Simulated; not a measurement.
# LiAs (triplet): PBE, BLYP, r2SCAN, B97M-V, PBE0, B3LYP over vertical spin and charge gaps, def2-QZVPP

Aim: run LiAs (triplet) with these functionals over vertical spin and charge gaps, and hold them against the top wave-function level at the same points.

The runs use an electronic-structure code, Gaussian basis; def2-QZVPP, all electrons in the functionals.

Plan: PBE, BLYP, r2SCAN, B97M-V, PBE0, B3LYP, at charge 0, triplet; charge 0, singlet; charge 0, quintet; charge 1, doublet; charge 1, quartet.

10 further runs of the same task are left out: 10 set aside as unsound or not needed.

## (1) The geometry

The geometry is a PBE0/def2-TZVP stationary point (not a proven minimum). No spin-orbit coupling is included. The filled d shell of As may be among the frozen orbitals whatever the setting's name suggests; the logs give the count.

2 atoms, charge 0, spin multiplicity 3.

Atoms are counted from 1 here; the program's logs count them from 0.

Bond lengths: As1–Li2 2.416 Å.

No dispersion term is added; B97M-V holds VV10 nonlocal correlation. B3LYP takes the VWN-RPA correlation.

The geometry shown and the zero of energy belong to the point charge 0, triplet. The yardstick, RCCSD(T), and other wave-function levels (R restricted, U unrestricted, valence and pair active spaces) come from earlier runs.

## (2) PBE, charge 0, triplet

in.yaml reads:

```yaml
crystal:
  periodic: [false, false, false]
  atoms:
    - {symbol: As, position_ang: [0.000000, 0.000000, 0.000000]}
    - {symbol: Li, position_ang: [0.000000, 0.000000, 2.415900]}
basis:
  gaussian: {orbitals: "def2-QZVPP.json"}
magnetization: {spin_polarized: true, initial_magnetization: 2}
hamiltonian: {xc: {name: PBE}}
output: {orbitals: {seedname: orbitals}}
```

Launch:

```bash
$ dft run in.yaml --threads 1 --pin off --events-out ev --progress --plain --max-ram 2393MiB
```

What it wrote (excerpt; [...] marks lines left out):

```text
Functional definition: PBE
  name "PBE"
  cite "Perdew, Burke & Ernzerhof, Phys. Rev. Lett. 77, 3865 (1996) doi:10.1103/PhysRevLett.77.3865"
  parent pbe
[...]
654 factors; their error is unknown
[...]
mean field -61036.44435395 eV, -2243.0479580198 hartree, gradient 1.5e-5 eV, S^2 2.005733; 4 other end points of the search recorded, 0 dependent functions left out
reference -61036.44440146 eV, -2243.0479597656 hartree; 19, 17 occupied and 105, 107 virtual orbitals, 654 factors
Total energy: -61036.44440146 eV, -2243.0479597656 hartree
```

Run time: 4.3 s. Hardware: 1 thread of Intel Xeon Platinum 8488C, shared host.

From the report: ⟨S²⟩ of the determinant 2.006 (pure triplet: 2.00).

## (3) PBE, charge 0, singlet

in.yaml: that of step 2 with these lines changed.

```diff
@@ -7,3 +7,3 @@
   gaussian: {orbitals: "def2-QZVPP.json"}
-magnetization: {spin_polarized: true, initial_magnetization: 2}
+magnetization: {spin_polarized: true, initial_magnetization: 0}
 hamiltonian: {xc: {name: PBE}}
```

Same command.

What it wrote (excerpt; [...] marks lines left out):

```text
Functional definition: PBE
  name "PBE"
  cite "Perdew, Burke & Ernzerhof, Phys. Rev. Lett. 77, 3865 (1996) doi:10.1103/PhysRevLett.77.3865"
  parent pbe
[...]
654 factors; their error is unknown
[...]
mean field -61036.15988210 eV, -2243.0375038721 hartree, gradient 9.1e-6 eV, S^2 1.006618; 13 other end points of the search recorded, 0 dependent functions left out
reference -61036.15992900 eV, -2243.0375055955 hartree; 18, 18 occupied and 106, 106 virtual orbitals, 654 factors
Total energy: -61036.15992900 eV, -2243.0375055955 hartree
```

Run time: 16 s. Hardware: 1 thread of Intel Xeon Platinum 8488C, shared host; peak memory 0.25 GiB.

From the report: ⟨S²⟩ of the determinant 1.007 (pure singlet: 0.00). The determinant is far from a pure spin state, so its energy mixes those of several spin states (harmless only where they are near-degenerate, as at dissociation).

From charge 0, triplet: +6.6 kcal/mol.

## (4) PBE, charge 0, quintet

in.yaml: that of step 3 with these lines changed.

```diff
@@ -7,3 +7,3 @@
   gaussian: {orbitals: "def2-QZVPP.json"}
-magnetization: {spin_polarized: true, initial_magnetization: 0}
+magnetization: {spin_polarized: true, initial_magnetization: 4}
 hamiltonian: {xc: {name: PBE}}
```

The command is unchanged.

What it wrote (excerpt; [...] marks lines left out):

```text
Functional definition: PBE
  name "PBE"
  cite "Perdew, Burke & Ernzerhof, Phys. Rev. Lett. 77, 3865 (1996) doi:10.1103/PhysRevLett.77.3865"
  parent pbe
[...]
654 factors; their error is unknown
[...]
mean field -61034.19735317 eV, -2242.9653822643 hartree, gradient 4.7e-5 eV, S^2 6.000608; 0 other end points of the search recorded, 0 dependent functions left out
reference -61034.19739695 eV, -2242.9653838730 hartree; 20, 16 occupied and 104, 108 virtual orbitals, 654 factors
Total energy: -61034.19739695 eV, -2242.9653838730 hartree
```

It took 1.9 s on 1 thread of Intel Xeon Platinum 8488C, shared host.

From the report: ⟨S²⟩ of the determinant 6.001 (pure quintet: 6.00).

From charge 0, triplet: +51.8 kcal/mol.

## (5) PBE, charge 1, doublet

in.yaml: that of step 4 with these lines changed.

```diff
@@ -7,3 +7,4 @@
   gaussian: {orbitals: "def2-QZVPP.json"}
-magnetization: {spin_polarized: true, initial_magnetization: 4}
+total_charge: 1
+magnetization: {spin_polarized: true, initial_magnetization: 1}
 hamiltonian: {xc: {name: PBE}}
```

Same command.

What it wrote (excerpt; [...] marks lines left out):

```text
Functional definition: PBE
  name "PBE"
  cite "Perdew, Burke & Ernzerhof, Phys. Rev. Lett. 77, 3865 (1996) doi:10.1103/PhysRevLett.77.3865"
  parent pbe
[...]
654 factors; their error is unknown
[...]
mean field -61029.00013442 eV, -2242.7743879980 hartree, gradient 4.5e-6 eV, S^2 1.616595; 16 other end points of the search recorded, 0 dependent functions left out
reference -61029.00017045 eV, -2242.7743893220 hartree; 18, 17 occupied and 106, 107 virtual orbitals, 654 factors
Total energy: -61029.00017045 eV, -2242.7743893220 hartree
```

Wall time 15 s (1 thread of Intel Xeon Platinum 8488C, shared host).

From the report: ⟨S²⟩ of the determinant 1.617 (pure doublet: 0.75). The determinant is far from a pure spin state, so its energy mixes those of several spin states (harmless only where they are near-degenerate, as at dissociation).

From charge 0, triplet: +171.7 kcal/mol.

## (6) PBE, charge 1, quartet

in.yaml: that of step 5 with these lines changed.

```diff
@@ -8,3 +8,3 @@
 total_charge: 1
-magnetization: {spin_polarized: true, initial_magnetization: 1}
+magnetization: {spin_polarized: true, initial_magnetization: 3}
 hamiltonian: {xc: {name: PBE}}
```

Launched as before.

What it wrote (excerpt; [...] marks lines left out):

```text
Functional definition: PBE
  name "PBE"
  cite "Perdew, Burke & Ernzerhof, Phys. Rev. Lett. 77, 3865 (1996) doi:10.1103/PhysRevLett.77.3865"
  parent pbe
[...]
654 factors; their error is unknown
[...]
mean field -61029.50500385 eV, -2242.7929416074 hartree, gradient 1.6e-5 eV, S^2 3.750618; 0 other end points of the search recorded, 0 dependent functions left out
reference -61029.50504306 eV, -2242.7929430483 hartree; 19, 16 occupied and 105, 108 virtual orbitals, 654 factors
Total energy: -61029.50504306 eV, -2242.7929430483 hartree
```

Wall time 1.8 s (1 thread of Intel Xeon Platinum 8488C, shared host).

From the report: ⟨S²⟩ of the determinant 3.751 (pure quartet: 3.75).

From charge 0, triplet: +160.0 kcal/mol.

## (7) BLYP, charge 0, triplet

in.yaml reads:

```yaml
crystal:
  periodic: [false, false, false]
  atoms:
    - {symbol: As, position_ang: [0.000000, 0.000000, 0.000000]}
    - {symbol: Li, position_ang: [0.000000, 0.000000, 2.415900]}
basis:
  gaussian: {orbitals: "def2-QZVPP.json"}
magnetization: {spin_polarized: true, initial_magnetization: 2}
hamiltonian: {xc: {name: BLYP}}
```

The command is unchanged.

What it wrote (excerpt; [...] marks lines left out):

```text
Functional definition: BLYP
  name "BLYP"
  cite "Becke, Phys. Rev. A 38, 3098 (1988) doi:10.1103/PhysRevA.38.3098"
  cite "Lee, Yang & Parr, Phys. Rev. B 37, 785 (1988) doi:10.1103/PhysRevB.37.785"
[...]
654 factors; their error is unknown
[...]
mean field -61047.61686176 eV, -2243.4585401089 hartree, gradient 3.0e-5 eV, S^2 2.005488; 5 other end points of the search recorded, 0 dependent functions left out
reference -61047.61711964 eV, -2243.4585495858 hartree; 19, 17 occupied and 105, 107 virtual orbitals, 654 factors
Total energy: -61047.61711964 eV, -2243.4585495858 hartree
```

Wall time 6.5 s (1 thread of Intel Xeon Platinum 8488C, shared host).

From the report: ⟨S²⟩ of the determinant 2.005 (pure triplet: 2.00).

## (8) BLYP, charge 0, singlet

in.yaml: that of step 7 with these lines changed.

```diff
@@ -7,3 +7,3 @@
   gaussian: {orbitals: "def2-QZVPP.json"}
-magnetization: {spin_polarized: true, initial_magnetization: 2}
+magnetization: {spin_polarized: true, initial_magnetization: 0}
 hamiltonian: {xc: {name: BLYP}}
```

The command is unchanged.

What it wrote (excerpt; [...] marks lines left out):

```text
Functional definition: BLYP
  name "BLYP"
  cite "Becke, Phys. Rev. A 38, 3098 (1988) doi:10.1103/PhysRevA.38.3098"
  cite "Lee, Yang & Parr, Phys. Rev. B 37, 785 (1988) doi:10.1103/PhysRevB.37.785"
[...]
654 factors; their error is unknown
[...]
mean field -61047.40484470 eV, -2243.4507486257 hartree, gradient 5.9e-6 eV, S^2 1.004431; 16 other end points of the search recorded, 0 dependent functions left out
reference -61047.40510288 eV, -2243.4507581134 hartree; 18, 18 occupied and 106, 106 virtual orbitals, 654 factors
Total energy: -61047.40510288 eV, -2243.4507581134 hartree
```

Run time: 20 s. Hardware: 1 thread of Intel Xeon Platinum 8488C, shared host; peak memory 0.25 GiB.

From the report: ⟨S²⟩ of the determinant 1.004 (pure singlet: 0.00). The determinant is far from a pure spin state, so its energy mixes those of several spin states (harmless only where they are near-degenerate, as at dissociation).

From charge 0, triplet: +4.9 kcal/mol.

## (9) BLYP, charge 0, quintet

in.yaml: that of step 8 with these lines changed.

```diff
@@ -7,3 +7,3 @@
   gaussian: {orbitals: "def2-QZVPP.json"}
-magnetization: {spin_polarized: true, initial_magnetization: 0}
+magnetization: {spin_polarized: true, initial_magnetization: 4}
 hamiltonian: {xc: {name: BLYP}}
```

Launched as before.

What it wrote (excerpt; [...] marks lines left out):

```text
Functional definition: BLYP
  name "BLYP"
  cite "Becke, Phys. Rev. A 38, 3098 (1988) doi:10.1103/PhysRevA.38.3098"
  cite "Lee, Yang & Parr, Phys. Rev. B 37, 785 (1988) doi:10.1103/PhysRevB.37.785"
[...]
654 factors; their error is unknown
[...]
mean field -61045.21603341 eV, -2243.3703112944 hartree, gradient 9.2e-6 eV, S^2 6.000471; 0 other end points of the search recorded, 0 dependent functions left out
reference -61045.21629082 eV, -2243.3703207539 hartree; 20, 16 occupied and 104, 108 virtual orbitals, 654 factors
Total energy: -61045.21629082 eV, -2243.3703207539 hartree
```

Run time: 2 s. Hardware: 1 thread of Intel Xeon Platinum 8488C, shared host.

From the report: ⟨S²⟩ of the determinant 6.000 (pure quintet: 6.00).

From charge 0, triplet: +55.4 kcal/mol.

## (10) BLYP, charge 1, doublet

in.yaml: that of step 9 with these lines changed.

```diff
@@ -7,3 +7,4 @@
   gaussian: {orbitals: "def2-QZVPP.json"}
-magnetization: {spin_polarized: true, initial_magnetization: 4}
+total_charge: 1
+magnetization: {spin_polarized: true, initial_magnetization: 1}
 hamiltonian: {xc: {name: BLYP}}
```

The command is unchanged.

What it wrote (excerpt; [...] marks lines left out):

```text
Functional definition: BLYP
  name "BLYP"
  cite "Becke, Phys. Rev. A 38, 3098 (1988) doi:10.1103/PhysRevA.38.3098"
  cite "Lee, Yang & Parr, Phys. Rev. B 37, 785 (1988) doi:10.1103/PhysRevB.37.785"
[...]
654 factors; their error is unknown
[...]
mean field -61040.32753008 eV, -2243.1906621102 hartree, gradient 2.8e-6 eV, S^2 1.591780; 15 other end points of the search recorded, 0 dependent functions left out
reference -61040.32777866 eV, -2243.1906712455 hartree; 18, 17 occupied and 106, 107 virtual orbitals, 654 factors
Total energy: -61040.32777866 eV, -2243.1906712455 hartree
```

It took 16 s on 1 thread of Intel Xeon Platinum 8488C, shared host.

From the report: ⟨S²⟩ of the determinant 1.592 (pure doublet: 0.75). The determinant is far from a pure spin state, so its energy mixes those of several spin states (harmless only where they are near-degenerate, as at dissociation).

From charge 0, triplet: +168.1 kcal/mol.

## (11) BLYP, charge 1, quartet

in.yaml: that of step 10 with these lines changed.

```diff
@@ -8,3 +8,3 @@
 total_charge: 1
-magnetization: {spin_polarized: true, initial_magnetization: 1}
+magnetization: {spin_polarized: true, initial_magnetization: 3}
 hamiltonian: {xc: {name: BLYP}}
```

Launched as before.

What it wrote (excerpt; [...] marks lines left out):

```text
Functional definition: BLYP
  name "BLYP"
  cite "Becke, Phys. Rev. A 38, 3098 (1988) doi:10.1103/PhysRevA.38.3098"
  cite "Lee, Yang & Parr, Phys. Rev. B 37, 785 (1988) doi:10.1103/PhysRevB.37.785"
[...]
654 factors; their error is unknown
[...]
mean field -61040.65472505 eV, -2243.2026863037 hartree, gradient 1.5e-5 eV, S^2 3.750468; 0 other end points of the search recorded, 0 dependent functions left out
reference -61040.65497294 eV, -2243.2026954135 hartree; 19, 16 occupied and 105, 108 virtual orbitals, 654 factors
Total energy: -61040.65497294 eV, -2243.2026954135 hartree
```

Run time: 2 s. Hardware: 1 thread of Intel Xeon Platinum 8488C, shared host.

From the report: ⟨S²⟩ of the determinant 3.750 (pure quartet: 3.75).

From charge 0, triplet: +160.6 kcal/mol.

## (12) r2SCAN, charge 0, triplet

in.yaml reads:

```yaml
crystal:
  periodic: [false, false, false]
  atoms:
    - {symbol: As, position_ang: [0.000000, 0.000000, 0.000000]}
    - {symbol: Li, position_ang: [0.000000, 0.000000, 2.415900]}
basis:
  gaussian: {orbitals: "def2-QZVPP.json"}
magnetization: {spin_polarized: true, initial_magnetization: 2}
hamiltonian: {xc: {name: r2SCAN}}
```

Launched as before.

What it wrote (excerpt; [...] marks lines left out):

```text
Functional definition: r2SCAN
  name "r2SCAN"
  cite "Furness, Kaplan, Ning, Perdew & Sun, J. Phys. Chem. Lett. 11, 8208 (2020) doi:10.1021/acs.jpclett.0c02405"
  cite "Furness, Kaplan, Ning, Perdew & Sun, J. Phys. Chem. Lett. 11, 9248 (2020) doi:10.1021/acs.jpclett.0c03077"
  parent r2scan
[...]
654 factors; their error is unknown
[...]
mean field -61045.81247423 eV, -2243.3922300903 hartree, gradient 7.9e-6 eV, S^2 2.007799; 6 other end points of the search recorded, 0 dependent functions left out
reference -61045.81250447 eV, -2243.3922312016 hartree; 19, 17 occupied and 105, 107 virtual orbitals, 654 factors
Total energy: -61045.81250447 eV, -2243.3922312016 hartree
```

Wall time 9 s (1 thread of Intel Xeon Platinum 8488C, shared host); peak memory 0.25 GiB.

From the report: ⟨S²⟩ of the determinant 2.008 (pure triplet: 2.00).

## (13) r2SCAN, charge 0, singlet

in.yaml: that of step 12 with these lines changed.

```diff
@@ -7,3 +7,3 @@
   gaussian: {orbitals: "def2-QZVPP.json"}
-magnetization: {spin_polarized: true, initial_magnetization: 2}
+magnetization: {spin_polarized: true, initial_magnetization: 0}
 hamiltonian: {xc: {name: r2SCAN}}
```

Launched as before.

What it wrote (excerpt; [...] marks lines left out):

```text
Functional definition: r2SCAN
  name "r2SCAN"
  cite "Furness, Kaplan, Ning, Perdew & Sun, J. Phys. Chem. Lett. 11, 8208 (2020) doi:10.1021/acs.jpclett.0c02405"
  cite "Furness, Kaplan, Ning, Perdew & Sun, J. Phys. Chem. Lett. 11, 9248 (2020) doi:10.1021/acs.jpclett.0c03077"
  parent r2scan
[...]
654 factors; their error is unknown
[...]
mean field -61045.55634708 eV, -2243.3828175909 hartree, gradient 1.9e-5 eV, S^2 1.014048; 9 other end points of the search recorded, 0 dependent functions left out
reference -61045.55637582 eV, -2243.3828186471 hartree; 18, 18 occupied and 106, 106 virtual orbitals, 654 factors
Total energy: -61045.55637582 eV, -2243.3828186471 hartree
```

It took 28 s on 1 thread of Intel Xeon Platinum 8488C, shared host; peak memory 0.29 GiB.

From the report: ⟨S²⟩ of the determinant 1.014 (pure singlet: 0.00). The determinant is far from a pure spin state, so its energy mixes those of several spin states (harmless only where they are near-degenerate, as at dissociation).

From charge 0, triplet: +5.9 kcal/mol.

## (14) r2SCAN, charge 0, quintet

in.yaml: that of step 13 with these lines changed.

```diff
@@ -7,3 +7,3 @@
   gaussian: {orbitals: "def2-QZVPP.json"}
-magnetization: {spin_polarized: true, initial_magnetization: 0}
+magnetization: {spin_polarized: true, initial_magnetization: 4}
 hamiltonian: {xc: {name: r2SCAN}}
```

Launched as before.

What it wrote (excerpt; [...] marks lines left out):

```text
Functional definition: r2SCAN
  name "r2SCAN"
  cite "Furness, Kaplan, Ning, Perdew & Sun, J. Phys. Chem. Lett. 11, 8208 (2020) doi:10.1021/acs.jpclett.0c02405"
  cite "Furness, Kaplan, Ning, Perdew & Sun, J. Phys. Chem. Lett. 11, 9248 (2020) doi:10.1021/acs.jpclett.0c03077"
  parent r2scan
[...]
654 factors; their error is unknown
[...]
mean field -61043.52884080 eV, -2243.3083081095 hartree, gradient 9.0e-5 eV, S^2 6.000791; 0 other end points of the search recorded, 0 dependent functions left out
reference -61043.52887510 eV, -2243.3083093699 hartree; 20, 16 occupied and 104, 108 virtual orbitals, 654 factors
Total energy: -61043.52887510 eV, -2243.3083093699 hartree
```

Run time: 3.6 s. Hardware: 1 thread of Intel Xeon Platinum 8488C, shared host.

From the report: ⟨S²⟩ of the determinant 6.001 (pure quintet: 6.00).

From charge 0, triplet: +52.7 kcal/mol.

## (15) r2SCAN, charge 1, doublet

in.yaml: that of step 14 with these lines changed.

```diff
@@ -7,3 +7,4 @@
   gaussian: {orbitals: "def2-QZVPP.json"}
-magnetization: {spin_polarized: true, initial_magnetization: 4}
+total_charge: 1
+magnetization: {spin_polarized: true, initial_magnetization: 1}
 hamiltonian: {xc: {name: r2SCAN}}
```

The command is unchanged.

What it wrote (excerpt; [...] marks lines left out):

```text
Functional definition: r2SCAN
  name "r2SCAN"
  cite "Furness, Kaplan, Ning, Perdew & Sun, J. Phys. Chem. Lett. 11, 8208 (2020) doi:10.1021/acs.jpclett.0c02405"
  cite "Furness, Kaplan, Ning, Perdew & Sun, J. Phys. Chem. Lett. 11, 9248 (2020) doi:10.1021/acs.jpclett.0c03077"
  parent r2scan
[...]
654 factors; their error is unknown
[...]
mean field -61038.47442964 eV, -2243.1225619252 hartree, gradient 1.2e-5 eV, S^2 1.681285; 11 other end points of the search recorded, 0 dependent functions left out
reference -61038.47444268 eV, -2243.1225624046 hartree; 18, 17 occupied and 106, 107 virtual orbitals, 654 factors
Total energy: -61038.47444268 eV, -2243.1225624046 hartree
```

It took 24 s on 1 thread of Intel Xeon Platinum 8488C, shared host; peak memory 0.3 GiB.

From the report: ⟨S²⟩ of the determinant 1.681 (pure doublet: 0.75). The determinant is far from a pure spin state, so its energy mixes those of several spin states (harmless only where they are near-degenerate, as at dissociation).

From charge 0, triplet: +169.2 kcal/mol.

## (16) r2SCAN, charge 1, quartet

in.yaml: that of step 15 with these lines changed.

```diff
@@ -8,3 +8,3 @@
 total_charge: 1
-magnetization: {spin_polarized: true, initial_magnetization: 1}
+magnetization: {spin_polarized: true, initial_magnetization: 3}
 hamiltonian: {xc: {name: r2SCAN}}
```

Launched as before.

What it wrote (excerpt; [...] marks lines left out):

```text
Functional definition: r2SCAN
  name "r2SCAN"
  cite "Furness, Kaplan, Ning, Perdew & Sun, J. Phys. Chem. Lett. 11, 8208 (2020) doi:10.1021/acs.jpclett.0c02405"
  cite "Furness, Kaplan, Ning, Perdew & Sun, J. Phys. Chem. Lett. 11, 9248 (2020) doi:10.1021/acs.jpclett.0c03077"
  parent r2scan
[...]
654 factors; their error is unknown
[...]
mean field -61038.97430663 eV, -2243.1409320659 hartree, gradient 4.5e-5 eV, S^2 3.750909; 0 other end points of the search recorded, 0 dependent functions left out
reference -61038.97431988 eV, -2243.1409325528 hartree; 19, 16 occupied and 105, 108 virtual orbitals, 654 factors
Total energy: -61038.97431988 eV, -2243.1409325528 hartree
```

It took 3.4 s on 1 thread of Intel Xeon Platinum 8488C, shared host.

From the report: ⟨S²⟩ of the determinant 3.751 (pure quartet: 3.75).

From charge 0, triplet: +157.7 kcal/mol.

## (17) B97M-V, charge 0, triplet

in.yaml reads:

```yaml
crystal:
  periodic: [false, false, false]
  atoms:
    - {symbol: As, position_ang: [0.000000, 0.000000, 0.000000]}
    - {symbol: Li, position_ang: [0.000000, 0.000000, 2.415900]}
basis:
  gaussian: {orbitals: "def2-QZVPP.json"}
magnetization: {spin_polarized: true, initial_magnetization: 2}
hamiltonian: {xc: {name: B97M-V}}
```

Launched as before.

What it wrote (excerpt; [...] marks lines left out):

```text
Functional definition: B97M-V
  name "B97M-V"
  cite "Mardirossian & Head-Gordon, J. Chem. Phys. 142, 074111 (2015) doi:10.1063/1.4907719"
  cite "Becke, J. Chem. Phys. 107, 8554 (1997) doi:10.1063/1.475007"
  cite "Vydrov & Van Voorhis, J. Chem. Phys. 133, 244103 (2010) doi:10.1063/1.3521275"
  # Of w^i u^j: cxij and so on, Table III.
[...]
  gx(w, u) = cx00 + cx01*u + cx02*u^2 + (cx10 + cx11*u)*w
[...]
  gos(w, u) = cos00 + cos01*u + cos03*u^3 + cos10*w + cos32*w^3*u^2
[...]
      + integral(e_c_pw_mod_opposite_spin*gos(b97_w_opposite, b97_u_opposite)) + vv10(b, c)
654 factors; their error is unknown
[...]
mean field -61035.46011984 eV, -2243.0117880832 hartree, gradient 3.3e-5 eV, S^2 2.008932; 5 other end points of the search recorded, 0 dependent functions left out
reference -61035.46019229 eV, -2243.0117907460 hartree; 19, 17 occupied and 105, 107 virtual orbitals, 654 factors
Total energy: -61035.46019229 eV, -2243.0117907460 hartree
```

Wall time 13 s (1 thread of Intel Xeon Platinum 8488C, shared host); peak memory 0.31 GiB.

From the report: ⟨S²⟩ of the determinant 2.009 (pure triplet: 2.00).

[end of part 1 of 2]
